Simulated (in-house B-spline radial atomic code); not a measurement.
# Th⁷⁹⁺: ionisation energy by several methods

How far do functionals differ on the ionisation energy of Th⁷⁹⁺? Each run solves Th⁷⁹⁺ and then the next ion ([He] 2s2 2p6).

Method: Dirac-Coulomb, several functionals; spherical all-electron atom at the radial basis limit. Code: in-house B-spline radial atomic code version 1.

## 1. What is computed

| Item | Value |
| --- | --- |
| element | thorium (Z = 90) |
| charge | +79 |
| electrons | 11 |
| configuration | [Ne] 3s1 |
| nucleus | Fermi, rms radius 5.785 fm |

Outer shells as boxes (Hund's rule):

[Ne] 3s1
```
[Ne] core
3s [↑ ]
```

The boxes only draw the filling; these runs are spin-restricted and spherical.

## 2. AM05, a GGA

Settings of the run:

```ini
Z = 90
electrons = 11.0
configuration = [Ne] 3s1
hamiltonian = dirac
method = am05
spin_polarised = False
nucleus = fermi
rms_radius = 5.7848
mass_number = 232
atomic_mass = 232.038053606
speed_of_light = 137.035999084
```

Results of the run (chosen fields of its result record, rounded):

```text
{
  "status": "converged",
  "scf [iteration, energy, orbital gradient]": [
    [1, -17644.1173653, 13.7],
    [2, -17675.2121453, 0.595],
    [3, -17675.2707668, 0.283],
    [4, -17675.2840123, 0.134],
    [5, -17675.2878648, 0.0067],
    [6, -17675.2878744, 2.29e-06],
    [7, -17675.2878744, 1.33e-07]
  ],
  "energy [hartree]": {"total": -17675.2878744, "kinetic": 22567.4856499, "nuclear": -41209.9914418, "coulomb": 1141.96582519, "xc": -174.747907716},
  "breit [hartree]": {"gaunt": 28.01002, "retardation": -2.372782, "frequency_dependence": -0.6997005},
  "qed [hartree]": {"self_energy": 29.63758, "uehling": -7.251218, "wichmann_kroll": 0.3759755},
  "recoil [hartree]": 0.0303542,
  "total_with_corrections [hartree]": -17627.5576461,
  "orbitals [hartree, bohr; first row names the columns]": [
    ["name", "occ", "eps", "<r>", "<r^2>", "<1/r>", "r_max", "density_at_nucleus", "small_component", "breit_shift", "self_energy", "hyperfine_A/g_I (MHz)"],
    ["1s1/2", 2.0, -4320.5592, 0.014102, 0.00027846, 117.81, 0.008455, 1856600.0, 0.12092, 16.265, 11.779, 396250000.0],
    ["2s1/2", 2.0, -1022.2965, 0.057709, 0.0040064, 30.083, 0.049877, 317600.0, 0.029075, 1.9648, 1.9773, 62766000.0],
    ["2p1/2", 2.0, -1000.4239, 0.046761, 0.0027582, 29.998, 0.0357, 33148.0, 0.029093, 3.3107, 0.26253, 20907000.0],
    ["2p3/2", 4.0, -870.37505, 0.056332, 0.003852, 22.555, 0.0442, "-", 0.025042, 1.9218, 0.26165, 1538200.0],
    ["3s1/2", 1.0, -421.03783, 0.14021, 0.022594, 12.009, 0.13431, 88777.0, 0.011693, 0.50679, 0.55374, 17321000.0]
  ],
  "sum_r [bohr^k]": {"-1": 458.0098, "1": 0.6026874, "2": 0.052088},
  "density_at_nucleus [bohr^-3]": 4503415.0,
  "radius_at_0.001 [bohr]": 0.4037,
  "radius_enclosing [bohr]": {"0.5": 0.04618, "0.9": 0.1051, "0.99": 0.1998},
  "slater [hartree]": {
    "F0(2p1/2,2p1/2)": 19.625,
    "F0(2p1/2,2p3/2)": 17.584,
    "G2(2p1/2,2p3/2)": 7.3045,
    "F0(2p1/2,3s1/2)": 8.6322,
    "G1(2p1/2,3s1/2)": 0.90141,
    "F0(2p3/2,2p3/2)": 16.16,
    "F2(2p3/2,2p3/2)": 7.6853,
    "F0(2p3/2,3s1/2)": 8.3245,
    "G1(2p3/2,3s1/2)": 0.87799,
    "F0(3s1/2,3s1/2)": 6.4098
  },
  "ionisation_energy [hartree]": 423.808344,
  "ionisation_energy_with_corrections [hartree]": 422.91625
}
```

It took 0.71 s on 1 thread, shared host.

The run also solves the next ion with the same method; the record keeps the difference, ionisation_energy. radius_at_0.001 is where the density falls to 0.001 electrons per bohr³.

Radial density 4πr²n(r) and radial functions P(r) = rR(r):

```tsv
r (bohr)	4πr²n	2p3/2	3s1/2
0.000971	19.10	0.0196	0.5662
0.00135	29.42	0.0359	0.6964
0.00187	43.88	0.0649	0.8393
0.00259	63.04	0.1162	0.9858
0.00360	86.39	0.2070	1.1159
0.00500	110.3	0.3619	1.1897
0.00693	128.1	0.6157	1.1493
0.00962	132.5	1.0163	0.9190
0.0134	121.3	1.6106	0.4204
0.0185	107.5	2.3711	-0.3302
0.0257	112.3	3.2287	-1.2130
0.0357	135.9	3.9045	-1.8065
0.0495	136.5	4.0123	-1.5217
0.0687	87.33	3.2995	-0.0389
0.0954	33.57	1.9916	2.0023
0.132	13.43	0.7942	3.0327
0.184	5.204	0.1703	2.2398
0.255	0.6907	0.0165	0.8279
0.354	0.01665	0.0005	0.1286
0.491	4.130e-05	0.0000	0.0064
```

On the record's full grid the radial density has clear maxima near r = 0.0096, 0.042 bohr.

X-ray form factor of the spherical density:

```tsv
sinθ/λ (1/Å)	f (electrons)
0	11.000
0.1	10.996
0.2	10.985
0.3	10.966
0.4	10.939
0.6	10.864
0.8	10.761
1	10.631
1.4	10.303
1.8	9.901
2.5	9.087
4	7.253
6	5.154
```

## 3. BP86, a GGA

The settings differ from step 2 so:

```diff
@@ -4,3 +4,3 @@
 hamiltonian = dirac
-method = am05
+method = b88,p86
 spin_polarised = False
```

Results of the run:

```text
{
  "status": "converged",
  "iterations": 7,
  "energy [hartree]": {"total": -17688.5226453, "kinetic": 22591.146193, "nuclear": -41234.0291792, "coulomb": 1142.42880361, "xc": -188.068462655},
  "breit [hartree]": {"gaunt": 28.04105, "retardation": -2.374693, "frequency_dependence": -0.7006543},
  "qed [hartree]": {"self_energy": 29.68529, "uehling": -7.265103, "wichmann_kroll": 0.3765607},
  "recoil [hartree]": 0.03037676,
  "total_with_corrections [hartree]": -17640.7298214,
  "orbitals [hartree, bohr; first row names the columns]": [
    ["name", "occ", "eps", "<r>"],
    ["1s1/2", 2.0, -4323.8968, 0.014094],
    ["2s1/2", 2.0, -1022.9728, 0.057681],
    ["2p1/2", 2.0, -1000.9737, 0.046742],
    ["2p3/2", 4.0, -870.74665, 0.056319],
    ["3s1/2", 1.0, -421.34017, 0.14016]
  ],
  "sum_r [bohr^k]": {"-1": 458.2773, "1": 0.6024682, "2": 0.0520517},
  "ionisation_energy [hartree]": 424.178036,
  "ionisation_energy_with_corrections [hartree]": 423.28446
}
```

It took 0.3 s on 1 thread, shared host.

## 4. exchange-only LDA

The settings differ from step 3 so:

```diff
@@ -4,3 +4,3 @@
 hamiltonian = dirac
-method = b88,p86
+method = lda,
 spin_polarised = False
```

Results of the run:

```text
{
  "status": "converged",
  "iterations": 7,
  "energy [hartree]": {"total": -17671.7680454, "kinetic": 22563.3757924, "nuclear": -41205.8269529, "coulomb": 1141.89744353, "xc": -171.21432844},
  "breit [hartree]": {"gaunt": 28.00685, "retardation": -2.372975, "frequency_dependence": -0.6996838},
  "qed [hartree]": {"self_energy": 29.6256, "uehling": -7.247657, "wichmann_kroll": 0.3758457},
  "recoil [hartree]": 0.03034483,
  "total_with_corrections [hartree]": -17624.0497183,
  "orbitals [hartree, bohr; first row names the columns]": [
    ["name", "occ", "eps", "<r>"],
    ["1s1/2", 2.0, -4320.1712, 0.014104],
    ["2s1/2", 2.0, -1022.0392, 0.05772],
    ["2p1/2", 2.0, -1000.2894, 0.046761],
    ["2p3/2", 4.0, -870.2243, 0.056338],
    ["3s1/2", 1.0, -421.04514, 0.1402]
  ],
  "sum_r [bohr^k]": {"-1": 457.9634, "1": 0.6027215, "2": 0.05209221},
  "ionisation_energy [hartree]": 423.825112,
  "ionisation_energy_with_corrections [hartree]": 422.93293
}
```

Run time: 0.28 s. Hardware: 1 thread, shared host.

## 5. The ladder

| method | rung | total energy (hartree) | ΔSCF (eV) | with Breit, QED, recoil (eV) | −ε highest (eV) | corrected ΔSCF less tabulated (eV) |
| --- | --- | --- | --- | --- | --- | --- |
| exchange-only LDA | LDA | -17671.7680 | 11532.9 | 11508.6 | 11457.2 (3s1/2) | -1.4 |
| AM05 | GGA | -17675.2879 | 11532.4 | 11508.1 | 11457.0 (3s1/2) | -1.9 |
| BP86 | GGA | -17688.5226 | 11542.5 | 11518.2 | 11465.3 (3s1/2) | +8.2 |

The tabulated ionisation energy is 11510 ± 140 eV (tabulated theoretical; NIST Atomic Spectra Database). exchange-only LDA comes nearest (-1.4 eV) and BP86 is farthest (+8.2 eV, 0.071 %). The table's own uncertainty is as large as these misses, so the order means little. Open shells are averaged (over orientations, and over spins where the run is restricted), while tables refer to the lowest levels.

Members of this set that are not shown: 1 used exact exchange with fractional occupations of an open shell, which is unsound here.

What each method cost (CPU seconds, one thread, shared host; runs marked * also made radial tables):

| method | CPU time | miss (eV) |
| --- | --- | --- |
| exchange-only LDA | 0.28 s | -1.4 |
| BP86 | 0.3 s | +8.2 |
| AM05* | 0.71 s | -1.9 |
